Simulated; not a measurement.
**HfB: element swaps in one structure**

The structure type of HfB is kept and its elements are changed: Hf → Ti; Hf → Zr. Wanted are volume, gap and formation energy of each.

Program: an electronic-structure code. Level of theory: DFT PBEsol, scalar-relativistic, plane waves, PAW. These are calculated values, not measurements.

2 further runs of the same task are left out: 2 set aside as unsound or not needed. Runs told in other sessions of the task aren't counted.

## (1) The system as given

The structure is cubic, space group Fm-3m (No. 225). Conventional cell: a = 4.788 Å, b = 4.788 Å, c = 4.788 Å, α = 90.00°, β = 90.00°, γ = 90.00°. Hf (site symmetry m-3m) has 6 B at 2.39 Å in its first shell of neighbours. B (site symmetry m-3m) is surrounded by 6 Hf at 2.39 Å.

Structure file:

```xyz
2
Lattice="0.0000 2.3939 2.3939 2.3939 0.0000 2.3939 2.3939 2.3939 0.0000" Properties=species:S:1:pos:R:3 pbc="T T T"
Hf    2.3939    2.3939    2.3939
B     0.0000    0.0000    0.0000
```

It is the result of an earlier relaxation at this level (volume 13.72 Å³/atom; gap on the mesh: none (metal)).

## (2) Hf → Ti: the starting cell

The start of TiB: fractional positions of relaxed HfB, cell scaled by 0.961, a guess from tabulated radii.

## (3) Quick check of gap, pressure and forces (TiB)

input.yaml

```yaml
crystal:
  lattice:
    - [0.0, 2.3005185182, 2.3005185182]
    - [2.3005185182, 0.0, 2.3005185182]
    - [2.3005185182, 2.3005185182, 0.0]
  atoms:
    - { symbol: Ti, position: [0.5, 0.5, 0.5] }
    - { symbol: B, position: [0.0, 0.0, 0.0] }
basis:
  ecutwfc: 420
kpoints:
  mp_grid: { grid: [6, 6, 6] }
hamiltonian:
  xc: pbesol
scf:
  occupations: { method: gaussian, width: 0.1 }
output:
  forces: true
  stress: true
  eigenvalues: true
```

The run is started by

```
> dft run input.yaml --threads 1 --pin off --max-ram 2560MiB --backend cpu --events-out ev --progress --plain --runs-dir out
```

Standard output, shortened:

```text
[...]
SCF converged after 6 iterations
Free energy (F): -2627.207117 eV
[...]
E sigma→0 (E₀):  -2627.202492 eV
Entropy (-TS):   -0.009249 eV (-4.624 meV/atom)
Fermi energy:    11.029948 eV
[...]
--- Forces (eV/Å), atoms counted from 1 ---
  atom   1  Ti     0.00000000    -0.00000000    -0.00000000
  atom   2  B     -0.00000000     0.00000000    -0.00000000
[...]
--- Stress (GPa, compression-positive) ---
      -11.664846      -0.000000       0.000000
        0.000000     -11.664846       0.000000
        0.000000      -0.000000     -11.664846
  P = ⅓ Tr σ = -11.6648 GPa (-116.648 kbar)
--- Band table (eV; the first three rows and the last of 16) ---
  k-point 0: bands = ["-44.5360", "-20.7742", "-20.7742", "-20.7742", "2.3582", "12.5235", "12.5235", "12.5235", "13.3368", "13.3368", "15.5160", "15.5160"]
[...]
```

Run time: 0.52 s. Hardware: 1 thread of Intel Xeon 6975P-C (Granite Rapids), shared host; peak memory 0.32 GiB.

The probe gives pressure -11.7 GPa, largest force 0.00 eV/Å, gap on this mesh none (metal). Stress or forces are large, so a loose relaxation on a coarse mesh comes first.

## (4) Rough relaxation on the coarse mesh (TiB)

input.yaml: that of step 3 with these lines changed.

```diff
@@ -11,3 +11,3 @@
 kpoints:
-  mp_grid: { grid: [6, 6, 6] }
+  mp_grid: { grid: [8, 8, 8] }
 hamiltonian:
@@ -20 +20,6 @@
   eigenvalues: true
+relax:
+  adjacent_minimum: "off"
+  f_tol: 0.05
+  max_steps: 60
+  cell: { stress_tol: 0.5 }
```

The run is started by

```
> dft run input.yaml --threads 1 --pin off --max-ram 2560MiB --backend cpu --events-out ev --progress --plain --runs-dir out
```

Standard output:

```text
Warning: RAYON_NUM_THREADS=1 ignored (pool sized by the plan → 1); use --threads N
Engine: dft, x86_64-unknown-linux-gnu
Pseudopotentials: kind: paw
Pseudopotential: Ti, paw, valence charge 12, recommended cutoff 420 eV (normal), Ti.paw
Pseudopotential: B, paw, valence charge 3, recommended cutoff 420 eV (normal), B.paw
Functional definition: PBEsol
  exchange = pbesol_x
  correlation = pbesol_c
Crystal: 2 atoms, lattice volume = 24.350 Å³
Basis set: ecut = 420 eV, 531 PW (Γ), exchange–correlation on 48×48×48 points (8 copies of the dense FFT grid, shifted against one another)
Bands: 12, of which v1, the nominal top of the filled ones, is band 8 counted from 1 (7 counted from 0)
Symmetry: 48 space group operations
Space group: Fm-3m (ITA 225), of the structure as read, at distance tolerance 2.9e-5 Å
k-points: 29 of 512
Non-local potential: Ti, projectors of the file, l = 0: 3, l = 1: 2, l = 2: 3, l = 3: 1
Non-local potential: B, projectors of the file, l = 0: 2, l = 1: 2, l = 2: 1
PAW form: soft (Blöchl's): semilocal exchange-correlation on the pseudo side does not see the compensation charge
PAW frozen core: Ti, regenerated for the run's functional, and the local potential with it (the file was generated under x = pbe(κ = 0.804, μ = 0.2195149727645171), c = pbe(β = 0.06672455060314922))
PAW frozen core: B, regenerated for the run's functional, and the local potential with it (the file was generated under x = pbe(κ = 0.804, μ = 0.2195149727645171), c = pbe(β = 0.06672455060314922))
PAW one-centre angular grid: Ti, 590 points (default); XC on 64 Gauss nodes
PAW one-centre angular grid: B, 110 points (default); XC on 64 Gauss nodes
Initial density: superposition of atomic densities (neutral atoms: chi_scale 0, normalization atom), corrected by the library's trained network
Initial wavefunctions: pseudopotential atomic-orbital guess
Functional: x = pbesol(κ = 0.804, μ = 0.12345679012345678), c = pbesol(β = 0.046)
SCF iter   1: F=—  HF=-2627.192464 eV  |F-HF|=—  |Δ(HF+E_count)|=         —  Δρ=6.23e-3  dr2=9.71e-3  ethr=1.77e-3  ⟨swp⟩=4.3  Hψ=1729  notcnv=0
preconditioner: auto → none  [metal: Δε(μ)=0.032 eV  Ē_g=6.264 eV  σ=0.100 eV  W_gap=0.18  n_scr=8 (ndim 8)  ℏωp=19.9 eV  f_vac=0.000  D(μ)=1.89/eV (n_scr^D=14)  sad-step TF]
SCF iter   2: F=—  HF=-2627.190005 eV  |F-HF|=—  |Δ(HF+E_count)|=   2.46e-3  Δρ=3.84e-3  dr2=4.51e-3  ethr=6.47e-5  ⟨swp⟩=1.0  Hψ=580  notcnv=0
SCF iter   3: F=—  HF=-2627.188686 eV  |F-HF|=—  |Δ(HF+E_count)|=   1.32e-3  Δρ=3.23e-4  dr2=1.22e-5  ethr=3.01e-5  ⟨swp⟩=2.0  Hψ=423  notcnv=0  defer=1
SCF iter   4: F=—  HF=-2627.188687 eV  |F-HF|=—  |Δ(HF+E_count)|=   9.95e-7  Δρ=5.74e-5  dr2=5.00e-7  ethr=8.12e-8  ⟨swp⟩=2.0  Hψ=545  notcnv=0  defer=1
iter 5 did not close the SCF: its close was put off for the readings that it lacked (scf_convergence_deferred on its scf_iter line)
SCF iter   5: F=-2627.188687 eV  HF=-2627.188687 eV  |F-HF|=1.30e-9  |Δ(HF+E_count)|=   2.22e-7  Δρ=5.64e-6  dr2=4.31e-9  ethr=3.33e-9  ⟨swp⟩=2.5  Hψ=457  notcnv=0  defer=1
SCF iter   6: F=-2627.188687 eV  HF=-2627.188687 eV  |F-HF|=4.55e-13  |Δ(HF+E_count)|=   2.22e-9  Δρ=2.77e-7  dr2=7.12e-12  ethr=2.87e-11  ⟨swp⟩=2.7  Hψ=1075  notcnv=0
the search or the solves at the SCF's close seem to have found levels that the self-consistency loop had missed (the run counts 1). By its estimate they hold under 1e-12 electrons; where the run keeps them, the occupations were computed again with them
SCF 1 converged in 6 iterations: F = -2627.188687 eV  dr2 = 7.12e-12
relax step   1: F+E_penalty+E_count = -2627.18868732 eV  Δ(F+E_penalty+E_count) = +0.000e0 eV  max|allowed force component| = 1.750e-28 eV/Å  Δτ_max = 0.0000 Å  P = -11.775 GPa  Ω = 24.350 Å³  (6 SCF iters, dr2 threshold 1.00e-7 eV, accepted)
Crystal: 2 atoms, lattice volume = 22.501 Å³
Basis set: ecut = 420 eV, 459 PW (Γ), exchange–correlation on 48×48×48 points (8 copies of the dense FFT grid, shifted against one another)
Initial density: handed on by an earlier stage of this run
Initial wavefunctions: those handed on with the density
iter 1 solved again at ethr=2.43e-4 eV; its pass at ethr=3.10e-3 eV (dr2=3.64e-2 eV) is discarded
SCF iter   1: F=—  HF=-2627.264766 eV  |F-HF|=—  |Δ(HF+E_count)|=         —  Δρ=1.07e-2  dr2=3.68e-2  ethr=2.43e-4  ⟨swp⟩=1.0  Hψ=2319  notcnv=0
preconditioner: auto → none  [metal: Δε(μ)=0.055 eV  Ē_g=6.761 eV  σ=0.100 eV  W_gap=0.30  n_scr=8 (ndim 8)  ℏωp=20.7 eV  f_vac=0.000  D(μ)=1.76/eV (n_scr^D=14)]
SCF iter   2: F=—  HF=-2627.257419 eV  |F-HF|=—  |Δ(HF+E_count)|=   7.35e-3  Δρ=3.88e-3  dr2=4.89e-3  ethr=2.43e-4  ⟨swp⟩=2.0  Hψ=383  notcnv=0
SCF iter   3: F=—  HF=-2627.256302 eV  |F-HF|=—  |Δ(HF+E_count)|=   1.12e-3  Δρ=2.71e-4  dr2=1.03e-5  ethr=3.26e-5  ⟨swp⟩=1.9  Hψ=412  notcnv=0
SCF iter   4: F=—  HF=-2627.256305 eV  |F-HF|=—  |Δ(HF+E_count)|=   2.89e-6  Δρ=3.21e-5  dr2=1.94e-7  ethr=6.89e-8  ⟨swp⟩=2.3  Hψ=483  notcnv=0
iter 5 did not close the SCF: its close was put off for the readings that it lacked (scf_convergence_deferred on its scf_iter line)
SCF iter   5: F=-2627.256305 eV  HF=-2627.256305 eV  |F-HF|=5.19e-9  |Δ(HF+E_count)|=   5.32e-9  Δρ=6.83e-6  dr2=8.17e-9  ethr=1.29e-9  ⟨swp⟩=2.0  Hψ=441  notcnv=0
SCF iter   6: F=-2627.256305 eV  HF=-2627.256305 eV  |F-HF|=1.49e-10  |Δ(HF+E_count)|=  7.90e-10  Δρ=8.19e-7  dr2=1.72e-10  ethr=5.45e-11  ⟨swp⟩=1.9  Hψ=1014  notcnv=0
the search or the solves at the SCF's close seem to have found levels that the self-consistency loop had missed (the run counts 1). By its estimate they hold under 1e-12 electrons; where the run keeps them, the occupations were computed again with them
SCF 2 converged in 6 iterations: F = -2627.256305 eV  dr2 = 1.72e-10
relax step   2: F+E_penalty+E_count = -2627.25630478 eV  Δ(F+E_penalty+E_count) = -6.762e-2 eV  max|allowed force component| = 1.060e-29 eV/Å  Δτ_max = 0.0000 Å  P = +1.064 GPa  Ω = 22.501 Å³  energy of the carried Pulay correction = +9.554e-4 eV  (6 SCF iters, dr2 threshold 2.00e-7 eV, accepted)
Crystal: 2 atoms, lattice volume = 22.644 Å³
iter 1 solved again at ethr=1.76e-6 eV; its pass at ethr=3.10e-3 eV (dr2=2.63e-4 eV) is discarded
SCF iter   1: F=—  HF=-2627.256700 eV  |F-HF|=—  |Δ(HF+E_count)|=         —  Δρ=8.69e-4  dr2=2.48e-4  ethr=1.76e-6  ⟨swp⟩=1.0  Hψ=2019  notcnv=0
preconditioner: auto → none  [metal: Δε(μ)=0.049 eV  Ē_g=6.652 eV  σ=0.100 eV  W_gap=0.27  n_scr=8 (ndim 8)  ℏωp=20.6 eV  f_vac=0.000  D(μ)=1.77/eV (n_scr^D=14)]
SCF iter   2: F=—  HF=-2627.256652 eV  |F-HF|=—  |Δ(HF+E_count)|=   4.80e-5  Δρ=3.20e-4  dr2=3.36e-5  ethr=1.66e-6  ⟨swp⟩=1.9  Hψ=377  notcnv=0
SCF iter   3: F=—  HF=-2627.256647 eV  |F-HF|=—  |Δ(HF+E_count)|=   4.61e-6  Δρ=2.19e-5  dr2=4.96e-8  ethr=2.24e-7  ⟨swp⟩=1.9  Hψ=412  notcnv=0
iter 4 did not close the SCF: its close was put off for the readings that it lacked (scf_convergence_deferred on its scf_iter line)
SCF iter   4: F=-2627.256647 eV  HF=-2627.256647 eV  |F-HF|=3.29e-10  |Δ(HF+E_count)|=   4.33e-8  Δρ=2.26e-6  dr2=5.52e-10  ethr=3.31e-10  ⟨swp⟩=2.9  Hψ=533  notcnv=0
iter 5 did not close the SCF: its close was put off for the readings that it lacked (scf_convergence_deferred on its scf_iter line)
SCF iter   5: F=-2627.256647 eV  HF=-2627.256647 eV  |F-HF|=3.64e-11  |Δ(HF+E_count)|=  8.46e-11  Δρ=5.93e-7  dr2=6.54e-11  ethr=3.68e-12  ⟨swp⟩=2.0  Hψ=559  notcnv=0
SCF iter   6: F=-2627.256647 eV  HF=-2627.256647 eV  |F-HF|=1.82e-12  |Δ(HF+E_count)|=  7.73e-12  Δρ=6.11e-8  dr2=1.04e-12  ethr=1.00e-12  ⟨swp⟩=1.0  Hψ=847  notcnv=0
SCF 3 converged in 6 iterations: F = -2627.256647 eV  dr2 = 1.04e-12
relax step   3: F+E_penalty+E_count = -2627.25664745 eV  Δ(F+E_penalty+E_count) = -3.427e-4 eV  max|allowed force component| = 1.001e-29 eV/Å  Δτ_max = 0.0000 Å  P = -0.115 GPa  Ω = 22.644 Å³  energy of the carried Pulay correction = +8.791e-4 eV  (6 SCF iters, dr2 threshold 2.00e-7 eV, accepted)
Initial wavefunctions: pseudopotential atomic-orbital guess (no wavefunctions were taken with the density)
iter 1 solved again at ethr=2.21e-9 eV; its pass at ethr=3.10e-3 eV (dr2=3.31e-7 eV) is discarded
SCF iter   1: F=—  HF=-2627.255974 eV  |F-HF|=—  |Δ(HF+E_count)|=         —  Δρ=9.52e-5  dr2=2.61e-7  ethr=2.21e-9  ⟨swp⟩=2.9  Hψ=2688  notcnv=0
preconditioner: auto → none  [metal: Δε(μ)=0.050 eV  Ē_g=6.658 eV  σ=0.100 eV  W_gap=0.27  n_scr=8 (ndim 8)  ℏωp=20.6 eV  f_vac=0.000  D(μ)=1.77/eV (n_scr^D=14)]
SCF iter   2: F=—  HF=-2627.255974 eV  |F-HF|=—  |Δ(HF+E_count)|=   3.87e-7  Δρ=4.72e-5  dr2=5.34e-8  ethr=1.74e-9  ⟨swp⟩=1.8  Hψ=427  notcnv=0
iter 3 did not close the SCF: its close was put off for the readings that it lacked (scf_convergence_deferred on its scf_iter line)
SCF iter   3: F=-2627.255975 eV  HF=-2627.255975 eV  |F-HF|=8.76e-10  |Δ(HF+E_count)|=   1.54e-7  Δρ=3.45e-6  dr2=3.31e-10  ethr=3.56e-10  ⟨swp⟩=2.9  Hψ=535  notcnv=0
iter 4 did not close the SCF: its close was put off for the readings that it lacked (scf_convergence_deferred on its scf_iter line)
SCF iter   4: F=-2627.255975 eV  HF=-2627.255975 eV  |F-HF|=4.55e-13  |Δ(HF+E_count)|=  9.07e-10  Δρ=1.57e-7  dr2=1.68e-12  ethr=2.21e-12  ⟨swp⟩=2.0  Hψ=547  notcnv=0
iter 5 did not close the SCF: its close was put off for the readings that it lacked (scf_convergence_deferred on its scf_iter line)
SCF iter   5: F=-2627.255975 eV  HF=-2627.255975 eV  |F-HF|=4.55e-13  |Δ(HF+E_count)|=    0.00e0  Δρ=3.19e-8  dr2=1.85e-13  ethr=1.00e-12  ⟨swp⟩=1.0  Hψ=348  notcnv=0
iter 6 did not close the SCF: its close was put off for the readings that it lacked (scf_convergence_deferred on its scf_iter line)
SCF iter   6: F=-2627.255975 eV  HF=-2627.255975 eV  |F-HF|=9.09e-13  |Δ(HF+E_count)|=    0.00e0  Δρ=4.11e-9  dr2=1.69e-15  ethr=1.00e-12  ⟨swp⟩=1.0  Hψ=348  notcnv=0
SCF iter   7: F=-2627.255975 eV  HF=-2627.255975 eV  |F-HF|=0.00e0  |Δ(HF+E_count)|=    0.00e0  Δρ=2.02e-9  dr2=1.22e-15  ethr=1.00e-12  ⟨swp⟩=1.0  Hψ=812  notcnv=0
SCF 4 converged in 7 iterations: F = -2627.255975 eV  dr2 = 1.22e-15
relax step   4: F+E_penalty+E_count = -2627.25597451 eV  Δ(F+E_penalty+E_count) = +6.729e-4 eV  max|allowed force component| = 1.085e-29 eV/Å  Δτ_max = 0.0000 Å  P = -0.150 GPa  Ω = 22.644 Å³  stress off target by 1.50e-1 GPa  SCF on the basis re-selected at this cell (its energy is not comparable with the rows above)  (7 SCF iters)
basis re-selected at this cell: Δ(F+E_penalty+E_count) = +6.729e-4 eV, ΔP = -0.035 GPa vs the last step (what re-selecting the basis moved, of the pressure what is left beyond the Pulay correction that the steps carried, after the strain that the cell walked since its last selection, with what the two solves' SCF thresholds leave and, on support functions, any second-order correction that the steps lacked; it is no measure of the basis error at this ecutwfc). This SCF's stress stands 1.50e-1 GPa from its target on what of the cell is left free (relax.cell.stress_tol is 5.00e-1 GPa) and its largest allowed force component is 1.08e-29 eV/Å (relax.f_tol is 5.00e-2 eV/Å): within both
SCF converged after 7 iterations
Free energy (F): -2627.255975 eV
Harris-Foulkes:  -2627.255975 eV  (|F-HF|=0.00e0)
Internal energy: -2627.247135 eV  (E = F + TS)
E sigma→0 (E₀):  -2627.251555 eV
Entropy (-TS):   -0.008840 eV (-4.420 meV/atom)
Fermi energy:    12.252436 eV
--- Per-component energies (eV) ---
  E_band       = -137.638639
  E_kinetic    = 320.009814
  E_local      = -836.514491  (includes V_loc(G=0)·N_el)
  E_nonlocal   = 20.850875
  E_hartree    = 345.537704
  E_xc         = -129.285451
  E_vxc        = -160.428048  (∫ρ·V_xc dr)
  E_paw        = -1097.599549  (= ΣΔE_a)
  E_vpaw       = -172.632318  (= ΣTr[D̂ρ^β])
  E_aug_tail   = 0.000123  (compensation charges beyond the density's cutoff)
  E_ewald      = -1250.400255
  E_core_change = 0.154095  (= ΣΔE_core)
  E_smearing   = -0.008840  (= −TS)
  E_closure    = 0.000000  (closes the sum)
  Σ components = -2627.255975   (vs F -2627.255975, Δ=0.00e0)
--- Forces (eV/Å), atoms counted from 1 ---
  atom   1  Ti     0.00000000     0.00000000     0.00000000
  atom   2  B     -0.00000000     0.00000000    -0.00000000
  max |Σ_I F_I| component: 2.04e-29 eV/Å
--- Stress (GPa, compression-positive) ---
       -0.150128      -0.000000      -0.000000
       -0.000000      -0.150128      -0.000000
       -0.000000      -0.000000      -0.150128
  P = ⅓ Tr σ = -0.1501 GPa (-1.501 kbar)
--- Band table (eV; the first three rows and the last of 29) ---
  k-point 0: bands = ["-43.2408", "-19.4648", "-19.4648", "-19.4648", "3.1479", "13.6369", "13.6369", "13.6369", "14.5637", "14.5637", "16.7877", "16.7877"]
  k-point 1: bands = ["-43.2339", "-19.5169", "-19.4703", "-19.4703", "3.5020", "12.9346", "13.3492", "13.3492", "14.1361", "14.1361", "16.8086", "17.9871"]
  k-point 2: bands = ["-43.2171", "-19.6411", "-19.4837", "-19.4837", "4.4993", "11.3657", "12.2180", "12.2180", "14.6648", "14.6648", "16.8441", "19.8587"]
  k-point 28: bands = ["-43.1775", "-19.6860", "-19.6860", "-19.5896", "7.0653", "10.5073", "10.5073", "11.3437", "16.1235", "16.1235", "16.2515", "17.8950"]
--- Relaxed structure (3 steps of the walk, 3 accepted, 1 SCFs on fresh bases) ---
  F+E_penalty+E_count = -2627.25597451 eV   max|allowed force component| = 1.085e-29 eV/Å   (the final SCF, on the basis selected at the relaxed cell)
  cell:  # Å, volume = 22.6438 Å³
    - [2.2578867320768582e-33, 2.2454663267991437, 2.2454663267991437]
    - [2.2454663267991437, 6.337368965913889e-34, 2.2454663267991437]
    - [2.2454663267991437, 2.2454663267991437, -7.706750199754579e-34]
  atoms:
    - { symbol: Ti, position: [0.5, 0.5, 0.5] }
    - { symbol: B, position: [2.623139281284746e-33, -3.5161228664029507e-33, -7.255491629085639e-34] }
```

Run time: 3.4 s. Hardware: 1 thread of Intel Xeon 6975P-C (Granite Rapids), shared host; peak memory 0.35 GiB.

The steps of the relaxation:

```csv
step,E - E(step 1) (eV/cell),largest force component (eV/Å),pressure (GPa),volume (Å³)
1,0.0000,0.0000,-11.77,24.35
2,-0.0676,0.0000,1.06,22.50
3,-0.0680,0.0000,-0.12,22.64
4,-0.0673,0.0000,-0.15,22.64
```

Step 1 is the start. Step 4 repeats the geometry before it on a plane-wave basis chosen anew for that cell, so its energy need not be comparable with the rows above.

Lengths and angles in the start's conventional setting:

|  | before | after | change |
| --- | --- | --- | --- |
| a (Å) | 4.601 | 4.491 | -2.4 % |
| b (Å) | 4.601 | 4.491 | -2.4 % |
| c (Å) | 4.601 | 4.491 | -2.4 % |
| volume (Å³/atom) | 12.18 | 11.32 | -7.0 % |
| shortest distance (Å) | 2.301 | 2.245 | -2.4 % |
| space group (0.01 Å) | Fm-3m | Fm-3m | same |

Forces and stress were held to the start's 48 operations: a distortion of lower symmetry was not tested.

## (5) Relaxing cell and atoms (TiB)

input.yaml

```yaml
crystal:
  lattice:
    - [0.0, 2.2454663268, 2.2454663268]
    - [2.2454663268, 0.0, 2.2454663268]
    - [2.2454663268, 2.2454663268, 0.0]
  atoms:
    - { symbol: Ti, position: [0.5, 0.5, 0.5] }
    - { symbol: B, position: [0.0, 0.0, 0.0] }
basis:
  ecutwfc: 420
kpoints:
  mp_grid: { grid: [16, 16, 16] }
hamiltonian:
  xc: pbesol
scf:
  occupations: { method: gaussian, width: 0.1 }
output:
  forces: true
  stress: true
  eigenvalues: true
relax:
  adjacent_minimum: "off"
  f_tol: 0.01
  max_steps: 60
  cell: { stress_tol: 0.1 }
```

The run is started by

```
> dft run input.yaml --threads 1 --pin off --max-ram 2560MiB --backend cpu --events-out ev --progress --plain --runs-dir out
```

Standard output, shortened:

```text
Warning: RAYON_NUM_THREADS=1 ignored (pool sized by the plan → 1); use --threads N
[...]
[... 4 set-up lines as earlier in the session ...]
[...]
Crystal: 2 atoms, lattice volume = 22.644 Å³
Basis set: ecut = 420 eV, 459 PW (Γ), exchange–correlation on 48×48×48 points (8 copies of the dense FFT grid, shifted against one another)
Bands: 12, of which v1, the nominal top of the filled ones, is band 8 counted from 1 (7 counted from 0)
[... 1 set-up line as earlier in the session ...]
Space group: Fm-3m (ITA 225), of the structure as read, at distance tolerance 2.8e-5 Å
k-points: 145 of 4096
[...]
SCF iter   1: F=—  HF=-2627.266487 eV  |F-HF|=—  |Δ(HF+E_count)|=         —  Δρ=6.75e-3  dr2=1.19e-2  ethr=1.77e-3  ⟨swp⟩=4.3  Hψ=8755  notcnv=0
[...]
--- Stress (GPa, compression-positive) ---
       -0.010529      -0.000000       0.000000
       -0.000000      -0.010529      -0.000000
        0.000000      -0.000000      -0.010529
  P = ⅓ Tr σ = -0.0105 GPa (-0.105 kbar)
--- Band table (eV; the first three rows and the last of 145) ---
  k-point 0: bands = ["-43.2300", "-19.4533", "-19.4533", "-19.4533", "3.1575", "13.6484", "13.6484", "13.6484", "14.5755", "14.5755", "16.8018", "16.8018"]
[...]
--- Relaxed structure (2 steps of the walk, 2 accepted, 1 SCFs on fresh bases) ---
  F+E_penalty+E_count = -2627.26217146 eV   max|allowed force component| = 1.095e-29 eV/Å   (the final SCF, on the basis selected at the relaxed cell)
  cell:  # Å, volume = 22.6219 Å³
    - [5.095372032895589e-35, 2.244743272061718, 2.244743272061718]
    - [2.244743272061718, 4.993481697063228e-35, 2.244743272061718]
    - [2.244743272061718, 2.244743272061718, -1.0189033583236191e-36]
  atoms:
    - { symbol: Ti, position: [0.5, 0.5, 0.5] }
    - { symbol: B, position: [-1.710089421896798e-37, 1.919488126618855e-37, 1.8496885583781695e-37] }
```

It took 4.5 s on 1 thread of Intel Xeon 6975P-C (Granite Rapids), shared host; peak memory 0.4 GiB.

The steps of the relaxation:

```
step  energy from step 1 (eV/cell)  largest force component (eV/Å)  pressure (GPa)  volume (Å³)
   1                        0.0000                          0.0000           -0.19        22.64
   2                        0.0000                          0.0000           -0.01        22.62
   3                        0.0000                          0.0000           -0.01        22.62
```

Step 1 is the start. Step 3 repeats the geometry before it on a plane-wave basis chosen anew for that cell, so its energy need not be comparable with the rows above.

Lengths and angles in the start's conventional setting:

|  | before | after | change |
| --- | --- | --- | --- |
| a (Å) | 4.491 | 4.489 | 0.0 % |
| b (Å) | 4.491 | 4.489 | 0.0 % |
| c (Å) | 4.491 | 4.489 | 0.0 % |
| volume (Å³/atom) | 11.32 | 11.31 | -0.1 % |
| shortest distance (Å) | 2.245 | 2.245 | 0.0 % |
| space group (0.01 Å) | Fm-3m | Fm-3m | same |

The run keeps the 48 symmetry operations of the start, so it could not have lowered the symmetry.

## (6) The substitution Hf → Zr

ZrB starts from the relaxed positions of HfB, with all lengths scaled by 1.000, a guess from tabulated radii.

[end of part 1 of 2]
